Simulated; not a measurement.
**InSe: H on a Se site**

What does H on a Se site do to the electrons of InSe (P-6m2 host)? The defect is relaxed in a supercell and its densities are compared with the perfect crystal's.

Computed with an electronic-structure code (DFT PBE, scalar-relativistic, plane waves, PAW, unless a step's input says otherwise).

## (1) The system as given

It takes space group P-6m2 (No. 187, hexagonal). Conventional cell: a = 4.047 Å, b = 4.047 Å, c = 18.052 Å, α = 90.00°, β = 90.00°, γ = 120.00°. Around In (site symmetry 3m) lie 3 Se at 2.65 Å and 1 In at 2.79 Å. Se (site symmetry 3m) is surrounded by 3 In at 2.65 Å.

Structure file:

```
In Se
1.0
     8.09466    0.00000    0.00000
    -4.04733    7.01018    0.00000
     0.00000    0.00000   18.05206
In Se
16 16
Direct
  0.00000 0.00000 0.57739
  0.00000 0.50000 0.57739
  0.50000 0.00000 0.57739
  0.50000 0.50000 0.57739
  0.00000 0.00000 0.42261
  0.00000 0.50000 0.42261
  0.50000 0.00000 0.42261
  0.50000 0.50000 0.42261
  0.16667 0.33333 0.92261
  0.16667 0.83333 0.92261
  0.66667 0.33333 0.92261
  0.66667 0.83333 0.92261
  0.16667 0.33333 0.07739
  0.16667 0.83333 0.07739
  0.66667 0.33333 0.07739
  0.66667 0.83333 0.07739
  0.33333 0.16667 0.85300
  0.33333 0.66667 0.85300
  0.83333 0.16667 0.85300
  0.83333 0.66667 0.85300
  0.33333 0.16667 0.14700
  0.33333 0.66667 0.14700
  0.83333 0.16667 0.14700
  0.83333 0.66667 0.14700
  0.16667 0.33333 0.64702
  0.16667 0.83333 0.64702
  0.66667 0.33333 0.64702
  0.66667 0.83333 0.64702
  0.16667 0.33333 0.35298
  0.16667 0.83333 0.35298
  0.66667 0.33333 0.35298
  0.66667 0.83333 0.35298
```

The runs take a perfect supercell of 32 atoms; the defect goes to fractional position (0.333, 0.167, 0.853).

## (2) The perfect supercell

input.yaml reads:

```yaml
crystal:
  lattice:
    - [8.094659, 0.0, 0.0]
    - [-4.047329, 7.01018, 0.0]
    - [0.0, 0.0, 18.052065]
  atoms:
    - { symbol: In, position: [0.0, 0.0, 0.577394] }
    - { symbol: In, position: [0.0, 0.5, 0.577394] }
    - { symbol: In, position: [0.5, 0.0, 0.577394] }
    - { symbol: In, position: [0.5, 0.5, 0.577394] }
    - { symbol: In, position: [0.0, 0.0, 0.422606] }
    - { symbol: In, position: [0.0, 0.5, 0.422606] }
    - { symbol: In, position: [0.5, 0.0, 0.422606] }
    - { symbol: In, position: [0.5, 0.5, 0.422606] }
    - { symbol: In, position: [0.166667, 0.333333, 0.92261] }
    - { symbol: In, position: [0.166667, 0.833333, 0.92261] }
    - { symbol: In, position: [0.666667, 0.333333, 0.92261] }
    - { symbol: In, position: [0.666667, 0.833333, 0.92261] }
    - { symbol: In, position: [0.166667, 0.333333, 0.07739] }
    - { symbol: In, position: [0.166667, 0.833333, 0.07739] }
    - { symbol: In, position: [0.666667, 0.333333, 0.07739] }
    - { symbol: In, position: [0.666667, 0.833333, 0.07739] }
    - { symbol: Se, position: [0.333333, 0.166667, 0.853] }
    - { symbol: Se, position: [0.333333, 0.666667, 0.853] }
    - { symbol: Se, position: [0.833333, 0.166667, 0.853] }
    - { symbol: Se, position: [0.833333, 0.666667, 0.853] }
    - { symbol: Se, position: [0.333333, 0.166667, 0.147] }
    - { symbol: Se, position: [0.333333, 0.666667, 0.147] }
    - { symbol: Se, position: [0.833333, 0.166667, 0.147] }
    - { symbol: Se, position: [0.833333, 0.666667, 0.147] }
    - { symbol: Se, position: [0.166667, 0.333333, 0.647016] }
    - { symbol: Se, position: [0.166667, 0.833333, 0.647016] }
    - { symbol: Se, position: [0.666667, 0.333333, 0.647016] }
    - { symbol: Se, position: [0.666667, 0.833333, 0.647016] }
    - { symbol: Se, position: [0.166667, 0.333333, 0.352984] }
    - { symbol: Se, position: [0.166667, 0.833333, 0.352984] }
    - { symbol: Se, position: [0.666667, 0.333333, 0.352984] }
    - { symbol: Se, position: [0.666667, 0.833333, 0.352984] }
basis:
  ecutwfc: 420
  fft_grid_basis: typed
kpoints:
  mp_grid: { grid: [3, 3, 1] }
hamiltonian:
  xc: pbe
  pseudopotentials: { kind: paw }
scf:
  occupations: { method: gaussian, width: 0.05 }
output:
  forces: true
  stress: false
  eigenvalues: true
  bader: false
  write_density: true
  volumetric_format: npy
```

Started as:

```console
$ dft run input.yaml --threads 4 --pin off --max-ram 10240MiB --backend cpu --events-out ev --progress --plain --runs-dir out
```

The log of the run (excerpt; [...] marks lines left out):

```text
Warning: the atoms were moved onto the symmetric positions of the space group found under crystal.symmetry.tolerance 1.0e-5 (fractional; no operation is sought that the atoms, as they stand in a round, miss by more than twice it, and no atom is moved by as much as it), and the run uses [...]
Warning: RAYON_NUM_THREADS=4 ignored (pool sized by the plan → 4); use --threads N
[...]
Pseudopotentials: kind: paw
Pseudopotential: In, paw, valence charge 13, recommended cutoff 420 eV (normal), In.paw
Pseudopotential: Se, paw, valence charge 16, recommended cutoff 420 eV (normal), Se.paw
Functional definition: PBE
[...]
Crystal: 32 atoms, lattice volume = 1024.365 Å³
Basis set: ecut = 420 eV, 20083 PW (Γ), exchange–correlation on 120×120×250 points (8 copies of the dense FFT grid, shifted against one another)
[...]
SCF iter   1: F=—  HF=-177087.394864 eV  |F-HF|=—  |Δ(HF+E_count)|=         —  Δρ=1.62e-3  dr2=4.39e-2  ethr=1.77e-3  ⟨swp⟩=6.0  Hψ=3241  notcnv=0  defer=8
[...]
SCF iter   7: F=-177087.385832 eV  HF=-177087.385832 eV  |F-HF|=5.41e-8  |Δ(HF+E_count)|=   2.32e-7  Δρ=2.11e-6  dr2=5.43e-8  ethr=2.16e-11  ⟨swp⟩=9.0  Hψ=3572  notcnv=0
[...]
SCF converged after 7 iterations
Free energy (F): -177087.385832 eV
[...]
E sigma→0 (E₀):  -177087.385832 eV
Fermi energy:    6.294716 eV
[...]
--- Forces (eV/Å), atoms counted from 1 ---
  atom   1  In    -0.00000000    -0.00000000    -0.10105031
  atom   2  In    -0.00000000    -0.00000000    -0.10105031
  atom   3  In     0.00000000    -0.00000000    -0.10105031
  atom   4  In     0.00000000    -0.00000000    -0.10105031
  atom   5  In     0.00000000    -0.00000000     0.10105031
  atom   6  In    -0.00000000    -0.00000000     0.10105031
  atom   7  In     0.00000000    -0.00000000     0.10105031
  atom   8  In    -0.00000000    -0.00000000     0.10105031
[...]
--- Band table (eV) ---
[...]
```


(Part 1 of 3 ends here.)

Time and hardware: 5 timed runs behind this (inputs of 32 atoms; 1 unconverged or failed) lasted 47 s to 74 min of wall time each (median 10 min), on 4 threads of Arm Neoverse N1. The machines were shared with other jobs. The program was a development build.
